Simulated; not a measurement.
**C₈H₁₅NO₂Ti: a spread of methods and bases**

How do the results and run time of C₈H₁₅NO₂Ti respond when the settings are drawn wide?

The runs use an electronic-structure code, Gaussian basis; the settings change from run to run.

## Step 1: The relaxed structure

An earlier PBE0-D4 in a triple-zeta def2 set relaxation fixed the geometry.

SMILES `C[O][Ti]1234([OH])([N](C)C)[C@H]5[C@@H]1[C@@H]2[C@@H]3[C@H]54`, 27 atoms, charge 0, spin multiplicity 1.

Atoms are counted from 1 here; the program's logs count them from 0.

Bond lengths: C1–O2 1.395 Å, C1–H13 1.096 Å, C1–H14 1.097 Å, C1–H15 1.098 Å, O2–Ti3 1.820 Å, Ti3–O4 1.841 Å, Ti3–N5 1.904 Å, Ti3–C8 2.393 Å, Ti3–C9 2.370 Å, Ti3–C10 2.381 Å, Ti3–C11 2.416 Å, Ti3–C12 2.421 Å, O4–H16 0.961 Å, N5–C6 1.440 Å, N5–C7 1.440 Å, C6–H17 1.102 Å, C6–H18 1.100 Å, C6–H19 1.091 Å and more. Angles: O2–C1–H13 109.8°, O2–C1–H14 110.8°, O2–C1–H15 111.7°, H13–C1–H14 107.9°, H13–C1–H15 108.3°, H14–C1–H15 108.1°, C1–O2–Ti3 130.2°, O2–Ti3–O4 110.1°, O2–Ti3–N5 99.3°, O2–Ti3–C8 143.3°, O2–Ti3–C9 124.3°, O2–Ti3–C10 91.5°, O2–Ti3–C11 86.8°, O2–Ti3–C12 114.7°, O4–Ti3–N5 100.8°, O4–Ti3–C8 89.5°, O4–Ti3–C9 122.2°, O4–Ti3–C10 141.4° and more.

Geometry (Å):

```xyz
27
C8H15NO2Ti
C    -0.4965   -1.1590   -2.7270
O     0.3354   -1.0671   -1.6112
Ti   -0.0518   -0.6175    0.1099
O    -1.4974   -1.5885    0.7060
N    -0.8603    1.0794   -0.1911
C    -1.7534    1.6746    0.7691
C    -0.2861    2.0552   -1.0805
C     0.8300   -0.6054    2.3345
C     1.4819    0.4065    1.5989
C     2.2457   -0.2183    0.5889
C     2.0672   -1.6126    0.7056
C     1.1923   -1.8510    1.7805
H     0.0973   -1.0579   -3.6424
H    -1.0005   -2.1326   -2.7585
H    -1.2661   -0.3753   -2.7259
H    -2.2856   -1.5664    0.1560
H    -1.2427    2.4165    1.4040
H    -2.5790    2.1968    0.2641
H    -2.1832    0.9122    1.4214
H     0.3609    1.5740   -1.8161
H     0.3142    2.8042   -0.5391
H    -1.0709    2.6030   -1.6216
H     0.1321   -0.4543    3.1448
H     1.4001    1.4700    1.7682
H     2.8283    0.2833   -0.1698
H     2.4789   -2.3578    0.0421
H     0.8093   -2.8118    2.0891
```

## Step 2: r2SCAN/def2-SVP

This run has rVV10 dispersion, the search for lower states set to full.

The input, in.yaml:

```yaml
crystal:
  periodic: [false, false, false]
  atoms:
    - {symbol: C, position_ang: [-0.496472, -1.159036, -2.726979]}
    - {symbol: O, position_ang: [0.335373, -1.067063, -1.611161]}
    - {symbol: Ti, position_ang: [-0.051816, -0.617536, 0.109862]}
    - {symbol: O, position_ang: [-1.497375, -1.588539, 0.706041]}
    - {symbol: N, position_ang: [-0.860325, 1.079434, -0.191069]}
    - {symbol: C, position_ang: [-1.753434, 1.674566, 0.769110]}
    - {symbol: C, position_ang: [-0.286104, 2.055169, -1.080491]}
    - {symbol: C, position_ang: [0.830008, -0.605447, 2.334487]}
    - {symbol: C, position_ang: [1.481912, 0.406494, 1.598900]}
    - {symbol: C, position_ang: [2.245696, -0.218317, 0.588865]}
    - {symbol: C, position_ang: [2.067207, -1.612567, 0.705569]}
    - {symbol: C, position_ang: [1.192288, -1.851001, 1.780543]}
    - {symbol: H, position_ang: [0.097251, -1.057861, -3.642385]}
    - {symbol: H, position_ang: [-1.000486, -2.132632, -2.758465]}
    - {symbol: H, position_ang: [-1.266054, -0.375265, -2.725858]}
    - {symbol: H, position_ang: [-2.285633, -1.566448, 0.155972]}
    - {symbol: H, position_ang: [-1.242698, 2.416528, 1.403980]}
    - {symbol: H, position_ang: [-2.579013, 2.196840, 0.264111]}
    - {symbol: H, position_ang: [-2.183198, 0.912176, 1.421365]}
    - {symbol: H, position_ang: [0.360911, 1.573969, -1.816085]}
    - {symbol: H, position_ang: [0.314170, 2.804151, -0.539054]}
    - {symbol: H, position_ang: [-1.070937, 2.602988, -1.621617]}
    - {symbol: H, position_ang: [0.132123, -0.454335, 3.144829]}
    - {symbol: H, position_ang: [1.400071, 1.470017, 1.768175]}
    - {symbol: H, position_ang: [2.828337, 0.283337, -0.169849]}
    - {symbol: H, position_ang: [2.478937, -2.357834, 0.042125]}
    - {symbol: H, position_ang: [0.809271, -2.811779, 2.089070]}
basis:
  gaussian: {orbitals: def2-SVP}
hamiltonian: {xc: {name: r2SCAN}, dispersion: rvv10}
scf: {lower_state_search: full}
output: {forces: true}
```

On the command line:

```bash
$ dft run in.yaml --threads 11 --pin off --events-out ev --progress --plain --max-ram 174080MiB --backend cpu
```

Standard output, cut to the lines that bear on the results:

```text
Functional definition: r2SCAN+rVV10
  name "r2SCAN+rVV10"
  cite "Furness, Kaplan, Ning, Perdew & Sun, J. Phys. Chem. Lett. 11, 8208 (2020) doi:10.1021/acs.jpclett.0c02405"
  cite "Furness, Kaplan, Ning, Perdew & Sun, J. Phys. Chem. Lett. 11, 9248 (2020) doi:10.1021/acs.jpclett.0c03077"
  cite "Vydrov & Van Voorhis, J. Chem. Phys. 133, 244103 (2010) doi:10.1063/1.3521275"
  cite "Sabatini, Gorni & de Gironcoli, Phys. Rev. B 87, 041108(R) (2013) doi:10.1103/PhysRevB.87.041108"
  cite "Ning et al., Phys. Rev. B 106, 075422 (2022) doi:10.1103/PhysRevB.106.075422"
  parent "r2scan"
[...]
2972 factors; their error is unknown
[...]
mean field -37217.65795973 eV, -1367.7237029856 hartree, gradient 4.4e-5 eV, S^2 0.000000; 4 other end points of the search recorded, 0 dependent functions left out
[...]
reference -37217.65799153 eV, -1367.7237041542 hartree; 54, 54 occupied and 206, 206 virtual orbitals, 2972 factors
Total energy: -37217.65799153 eV, -1367.7237041542 hartree
Atom 0 at    -0.496472    -1.159036    -2.726979 Å, force     0.199989     0.017180     0.228810 eV/Å
Atom 1 at     0.335373    -1.067063    -1.611161 Å, force     0.028299     0.076310     0.176159 eV/Å
Atom 2 at    -0.051816    -0.617536     0.109862 Å, force    -0.125333    -0.180100     0.008050 eV/Å
Atom 3 at    -1.497375    -1.588539     0.706041 Å, force     0.421839     0.101784     0.177058 eV/Å
[...]
Atom 11 at     1.192288    -1.851001     1.780543 Å, force     0.000445    -0.133130     0.073897 eV/Å
Atom 12 at     0.097251    -1.057861    -3.642385 Å, force     0.145415     0.018124    -0.313060 eV/Å
Atom 13 at    -1.000486    -2.132632    -2.758465 Å, force    -0.169044    -0.297705    -0.039703 eV/Å
Atom 14 at    -1.266054    -0.375265    -2.725858 Å, force    -0.261195     0.249076    -0.004178 eV/Å
Atom 15 at    -2.285633    -1.566448     0.155972 Å, force    -0.283281     0.051250    -0.239169 eV/Å
Atom 16 at    -1.242698     2.416528     1.403980 Å, force     0.132102     0.236994     0.194390 eV/Å
Atom 17 at    -2.579013     2.196840     0.264111 Å, force    -0.253539     0.170083    -0.131678 eV/Å
Atom 18 at    -2.183198     0.912176     1.421365 Å, force    -0.139072    -0.262874     0.189242 eV/Å
Atom 19 at     0.360911     1.573969    -1.816085 Å, force     0.208614    -0.164136    -0.235189 eV/Å
Atom 20 at     0.314170     2.804151    -0.539054 Å, force     0.178516     0.244646     0.148802 eV/Å
Atom 21 at    -1.070937     2.602988    -1.621617 Å, force    -0.220182     0.183014    -0.170144 eV/Å
Atom 22 at     0.132123    -0.454335     3.144829 Å, force    -0.262568     0.050714     0.317743 eV/Å
Atom 23 at     1.400071     1.470017     1.768175 Å, force    -0.027188     0.419827     0.070283 eV/Å
Atom 24 at     2.828337     0.283337    -0.169849 Å, force     0.230819     0.187161    -0.291362 eV/Å
Atom 25 at     2.478937    -2.357834     0.042125 Å, force     0.159413    -0.280801    -0.256361 eV/Å
Atom 26 at     0.809271    -2.811779     2.089070 Å, force    -0.149380    -0.363846     0.121565 eV/Å
Dipole moment:    -0.278362     0.285002    -0.264682 e Å
```

Wall time 17 s (11 threads of AMD EPYC 7R13, shared host); peak memory 0.8 GiB.

Largest force 0.469 eV/Å, dipole 2.30 D.

## Step 3: wB97X/def2-TZVPD

Options: density fitting with def2-universal-jkfit.

in.yaml, as its differences from that of step 2:

```diff
@@ -31,5 +31,3 @@
 basis:
-  gaussian: {orbitals: def2-SVP}
-hamiltonian: {xc: {name: r2SCAN}, dispersion: rvv10}
-scf: {lower_state_search: full}
-output: {forces: true}
+  gaussian: {orbitals: def2-TZVPD, fitting: {mean_field: def2-universal-jkfit}}
+hamiltonian: {xc: {name: wB97X}}
```

On the command line:

```bash
$ dft run in.yaml --threads 11 --pin off --events-out ev --progress --plain --max-ram 174080MiB --backend cuda --devices 0, --max-vram 75GiB
```

Standard output, cut to the lines that bear on the results:

```text
Functional definition: wB97X
  name "wB97X"
  cite "Chai & Head-Gordon, J. Chem. Phys. 128, 084106 (2008) doi:10.1063/1.2834918"
  cite "Becke, J. Chem. Phys. 107, 8554 (1997) doi:10.1063/1.475007"
[...]
  # The coefficients of nought are those of the uniform gas.
[...]
      + exact_x_lr(omega)
[...]
      + integral(e_c_pw_opposite_spin*poly(b97_u_opposite, 1, cos1, cos2, cos3, cos4))
1365 factors; integrals over basis functions are off by at most 8.8e-1 eV
1365 factors; integrals over basis functions are off by at most 1.7e-5 eV
[...]
mean field -37245.01584436 eV, -1368.7290867019 hartree, gradient 5.9e-5 eV, S^2 0.000000; 0 other end points of the search recorded, 0 dependent functions left out
reference -37245.01577758 eV, -1368.7290842476 hartree; 54, 54 occupied and 542, 542 virtual orbitals, 1365 factors
Total energy: -37245.01577758 eV, -1368.7290842476 hartree
```

Wall time 6.5 s (1 × H100 with 11 threads of AMD EPYC 7R13, shared host); peak host memory 1.1 GiB.

## Step 4: PBE-QIDH/def2-mTZVP

Set apart from the defaults: the search for lower states set to light.

in.yaml, as its differences from that of step 3:

```diff
@@ -31,3 +31,4 @@
 basis:
-  gaussian: {orbitals: def2-TZVPD, fitting: {mean_field: def2-universal-jkfit}}
-hamiltonian: {xc: {name: wB97X}}
+  gaussian: {orbitals: def2-mTZVP}
+hamiltonian: {xc: {name: PBE-QIDH}}
+scf: {lower_state_search: light}
```

The command is unchanged.

Standard output, cut to the lines that bear on the results:

```text
Functional definition: PBE-QIDH
  name "PBE-QIDH"
  cite "Brémond, Sancho-García, Pérez-Jiménez & Adamo, J. Chem. Phys. 141, 031101 (2014) doi:10.1063/1.4890314"
  cite "Perdew, Burke & Ernzerhof, Phys. Rev. Lett. 77, 3865 (1996) doi:10.1103/PhysRevLett.77.3865"
[...]
2863 factors; integrals over basis functions are off by at most 1.2e-3 eV
[...]
mean field -37194.69410438 eV, -1366.8797968666 hartree, gradient 4.1e-6 eV, S^2 0.000000; 0 other end points of the search recorded, 0 dependent functions left out
16 core orbitals not correlated: weight in the atoms' cores, before any rotation towards them, 1.000 or more for the frozen orbitals, at most 0.000 for the correlated occupied ones
reference -37194.69412454 eV, -1366.8797976077 hartree; 38, 38 occupied and 243, 243 virtual orbitals, 2863 factors
second order -63.96327118 eV of doubles, -0.00000000 eV of singles
Total energy: -37216.01521494 eV, -1367.6633332277 hartree
```

Wall time 3.5 s (1 × H100 with 11 threads of AMD EPYC 7R13, shared host); peak host memory 1.6 GiB.

## Step 5: CAM-B3LYP/STO-3G

This run has charge +1, multiplicity 2.

in.yaml, as its differences from that of step 4:

```diff
@@ -31,4 +31,5 @@
 basis:
-  gaussian: {orbitals: def2-mTZVP}
-hamiltonian: {xc: {name: PBE-QIDH}}
-scf: {lower_state_search: light}
+  gaussian: {orbitals: STO-3G}
+total_charge: 1
+magnetization: {spin_polarized: true, initial_magnetization: 1}
+hamiltonian: {xc: {name: CAM-B3LYP}}
```

On the command line:

```bash
$ dft run in.yaml --threads 11 --pin off --events-out ev --progress --plain --max-ram 174080MiB --backend cpu
```

Standard output, cut to the lines that bear on the results:

```text
Functional definition: CAM-B3LYP
  name "CAM-B3LYP"
  cite "Yanai, Tew & Handy, Chem. Phys. Lett. 393, 51 (2004) doi:10.1016/j.cplett.2004.06.011"
  cite "Iikura, Tsuneda, Yanai & Hirao, J. Chem. Phys. 115, 3540 (2001) doi:10.1063/1.1383587"
  cite "Becke, Phys. Rev. A 38, 3098 (1988) doi:10.1103/PhysRevA.38.3098"
  cite "Lee, Yang & Parr, Phys. Rev. B 37, 785 (1988) doi:10.1103/PhysRevB.37.785"
  cite "Vosko, Wilk & Nusair, Can. J. Phys. 58, 1200 (1980) doi:10.1139/p80-159"
[...]
  # Exact exchange under (alpha + beta erf(omega r))/r, Becke's under what is left of 1/r.
[...]
1254 factors; integrals over basis functions are off by at most 1.1e-4 eV
427 factors; integrals over basis functions are off by at most 2.0e-6 eV
[...]
mean field -36816.21130570 eV, -1352.9708105601 hartree, gradient 7.2e-5 eV, S^2 0.759621; 2 other end points of the search recorded, 0 dependent functions left out
reference -36816.21145989 eV, -1352.9708162267 hartree; 54, 53 occupied and 34, 35 virtual orbitals, 1254 factors
Total energy: -36816.21145989 eV, -1352.9708162267 hartree
```

Run time: 3.2 s. Hardware: 11 threads of AMD EPYC 7R13, shared host; peak memory 0.65 GiB.

⟨S²⟩ 0.760.

## Step 6: wB97/6-31G*

Options: atoms shaken by 0.03 Å, the search for lower states set to off.

The input, in.yaml:

```yaml
crystal:
  periodic: [false, false, false]
  atoms:
    - {symbol: C, position_ang: [-0.465308, -1.197414, -2.728511]}
    - {symbol: O, position_ang: [0.370005, -1.038732, -1.646146]}
    - {symbol: Ti, position_ang: [0.005404, -0.602666, 0.087166]}
    - {symbol: O, position_ang: [-1.489625, -1.586443, 0.737018]}
    - {symbol: N, position_ang: [-0.867935, 1.088702, -0.178321]}
    - {symbol: C, position_ang: [-1.714644, 1.751157, 0.764385]}
    - {symbol: C, position_ang: [-0.295835, 2.067588, -1.085424]}
    - {symbol: C, position_ang: [0.845051, -0.611783, 2.368117]}
    - {symbol: C, position_ang: [1.496554, 0.395428, 1.629914]}
    - {symbol: C, position_ang: [2.236709, -0.231617, 0.570574]}
    - {symbol: C, position_ang: [2.017261, -1.609851, 0.623564]}
    - {symbol: C, position_ang: [1.162668, -1.856721, 1.841169]}
    - {symbol: H, position_ang: [0.002937, -1.044556, -3.608326]}
    - {symbol: H, position_ang: [-1.052480, -2.133714, -2.777676]}
    - {symbol: H, position_ang: [-1.302798, -0.330057, -2.753706]}
    - {symbol: H, position_ang: [-2.272309, -1.523028, 0.181112]}
    - {symbol: H, position_ang: [-1.185743, 2.405276, 1.431842]}
    - {symbol: H, position_ang: [-2.582754, 2.179432, 0.290720]}
    - {symbol: H, position_ang: [-2.143118, 0.913261, 1.452508]}
    - {symbol: H, position_ang: [0.354849, 1.571511, -1.852278]}
    - {symbol: H, position_ang: [0.305065, 2.822738, -0.480584]}
    - {symbol: H, position_ang: [-1.048219, 2.650705, -1.606755]}
    - {symbol: H, position_ang: [0.136905, -0.434087, 3.179113]}
    - {symbol: H, position_ang: [1.407486, 1.489374, 1.779371]}
    - {symbol: H, position_ang: [2.836565, 0.296490, -0.128329]}
    - {symbol: H, position_ang: [2.471124, -2.348450, 0.025805]}
    - {symbol: H, position_ang: [0.767855, -2.795436, 2.132770]}
basis:
  gaussian: {orbitals: "6-31G*"}
hamiltonian: {xc: {name: wB97}}
scf: {lower_state_search: off}
```

The command is unchanged.

Standard output, cut to the lines that bear on the results:

```text
Functional definition: wB97
  name "wB97"
  cite "Chai & Head-Gordon, J. Chem. Phys. 128, 084106 (2008) doi:10.1063/1.2834918"
  cite "Becke, J. Chem. Phys. 107, 8554 (1997) doi:10.1063/1.475007"
[...]
  # The coefficients of nought are those of the uniform gas.
[...]
      + integral(e_c_pw_opposite_spin*poly(b97_u_opposite, 1, cos1, cos2, cos3, cos4))
[...]
2840 factors; their error is unknown
864 factors; integrals over basis functions are off by at most 1.3e-5 eV
[...]
mean field -37238.29937934 eV, -1368.4822611647 hartree, gradient 2.7e-6 eV, S^2 0.000000; 0 other end points of the search recorded, 0 dependent functions left out
reference -37238.29935553 eV, -1368.4822602899 hartree; 54, 54 occupied and 177, 177 virtual orbitals, 2840 factors
Total energy: -37238.29935553 eV, -1368.4822602899 hartree
Checks for a lower state left out: stability, starts, cluster_reference, orbital_swaps, neighbouring_geometries, increment
```

It took 3.9 s on 11 threads of AMD EPYC 7R13, shared host; peak memory 0.82 GiB.

## Step 7: wB97X/def2-SVPD

Set apart from the defaults: unrestricted orbitals, coordinates scaled by 0.96.

The input, in.yaml:

```yaml
crystal:
  periodic: [false, false, false]
  atoms:
    - {symbol: C, position_ang: [-0.476613, -1.112674, -2.617900]}
    - {symbol: O, position_ang: [0.321958, -1.024380, -1.546714]}
    - {symbol: Ti, position_ang: [-0.049744, -0.592835, 0.105468]}
    - {symbol: O, position_ang: [-1.437480, -1.524998, 0.677799]}
    - {symbol: N, position_ang: [-0.825912, 1.036257, -0.183426]}
    - {symbol: C, position_ang: [-1.683297, 1.607583, 0.738346]}
    - {symbol: C, position_ang: [-0.274660, 1.972963, -1.037272]}
    - {symbol: C, position_ang: [0.796807, -0.581229, 2.241108]}
    - {symbol: C, position_ang: [1.422635, 0.390234, 1.534944]}
    - {symbol: C, position_ang: [2.155868, -0.209584, 0.565311]}
    - {symbol: C, position_ang: [1.984519, -1.548064, 0.677346]}
    - {symbol: C, position_ang: [1.144596, -1.776961, 1.709322]}
    - {symbol: H, position_ang: [0.093361, -1.015546, -3.496690]}
    - {symbol: H, position_ang: [-0.960467, -2.047327, -2.648127]}
    - {symbol: H, position_ang: [-1.215412, -0.360254, -2.616824]}
    - {symbol: H, position_ang: [-2.194208, -1.503790, 0.149733]}
    - {symbol: H, position_ang: [-1.192990, 2.319867, 1.347821]}
    - {symbol: H, position_ang: [-2.475852, 2.108967, 0.253547]}
    - {symbol: H, position_ang: [-2.095870, 0.875689, 1.364511]}
    - {symbol: H, position_ang: [0.346474, 1.511011, -1.743441]}
    - {symbol: H, position_ang: [0.301604, 2.691985, -0.517492]}
    - {symbol: H, position_ang: [-1.028099, 2.498868, -1.556753]}
    - {symbol: H, position_ang: [0.126838, -0.436162, 3.019035]}
    - {symbol: H, position_ang: [1.344068, 1.411216, 1.697448]}
    - {symbol: H, position_ang: [2.715203, 0.272004, -0.163055]}
    - {symbol: H, position_ang: [2.379780, -2.263521, 0.040440]}
    - {symbol: H, position_ang: [0.776900, -2.699308, 2.005507]}
basis:
  gaussian: {orbitals: def2-SVPD}
magnetization: {spin_polarized: true, initial_magnetization: 0}
hamiltonian: {xc: {name: wB97X}}
output: {forces: true}
```

On the command line:

```bash
$ dft run in.yaml --threads 11 --pin off --events-out ev --progress --plain --max-ram 174080MiB --backend cuda --devices 0, --max-vram 75GiB
```

Standard output, cut to the lines that bear on the results:

```text
Functional definition: wB97X
  name "wB97X"
  cite "Chai & Head-Gordon, J. Chem. Phys. 128, 084106 (2008) doi:10.1063/1.2834918"
  cite "Becke, J. Chem. Phys. 107, 8554 (1997) doi:10.1063/1.475007"
[...]
  # The coefficients of nought are those of the uniform gas.
[...]
      + exact_x_lr(omega)
[...]
      + integral(e_c_pw_opposite_spin*poly(b97_u_opposite, 1, cos1, cos2, cos3, cos4))
3303 factors; their error is unknown
1100 factors; integrals over basis functions are off by at most 2.4e-6 eV
[...]
mean field -37225.49968326 eV, -1368.0118810099 hartree, gradient 5.0e-5 eV, S^2 0.000000; 0 other end points of the search recorded, 0 dependent functions left out
[...]
reference -37225.49961520 eV, -1368.0118785086 hartree; 54, 54 occupied and 326, 326 virtual orbitals, 3303 factors
Total energy: -37225.49961520 eV, -1368.0118785086 hartree
[...]
Atom 17 at    -2.475852     2.108967     0.253547 Å, force    -1.489767     0.936204    -0.803760 eV/Å
Atom 18 at    -2.095870     0.875689     1.364511 Å, force    -0.877739    -1.277271     1.273902 eV/Å
Atom 19 at     0.346474     1.511011    -1.743441 Å, force     1.220802    -0.730820    -1.419757 eV/Å
Atom 20 at     0.301604     2.691985    -0.517492 Å, force     1.074623     1.340878     0.895400 eV/Å
Atom 21 at    -1.028099     2.498868    -1.556753 Å, force    -1.318282     1.009782    -0.998118 eV/Å
Atom 22 at     0.126838    -0.436162     3.019035 Å, force    -1.400353     0.304542     1.658278 eV/Å
Atom 23 at     1.344068     1.411216     1.697448 Å, force    -0.151091     2.173043     0.358374 eV/Å
Atom 24 at     2.715203     0.272004    -0.163055 Å, force     1.196772     1.014072    -1.529558 eV/Å
Atom 25 at     2.379780    -2.263521     0.040440 Å, force     0.848777    -1.511427    -1.338447 eV/Å
Atom 26 at     0.776900    -2.699308     2.005507 Å, force    -0.765022    -1.952437     0.639980 eV/Å
Dipole moment:    -0.203364     0.268088    -0.224035 e Å
```

It took 8 s on 1 × H100 with 11 threads of AMD EPYC 7R13, shared host; peak host memory 1.6 GiB.

Largest force 2.420 eV/Å, dipole 1.94 D, ⟨S²⟩ 0.000.

[end of part 1 of 2]
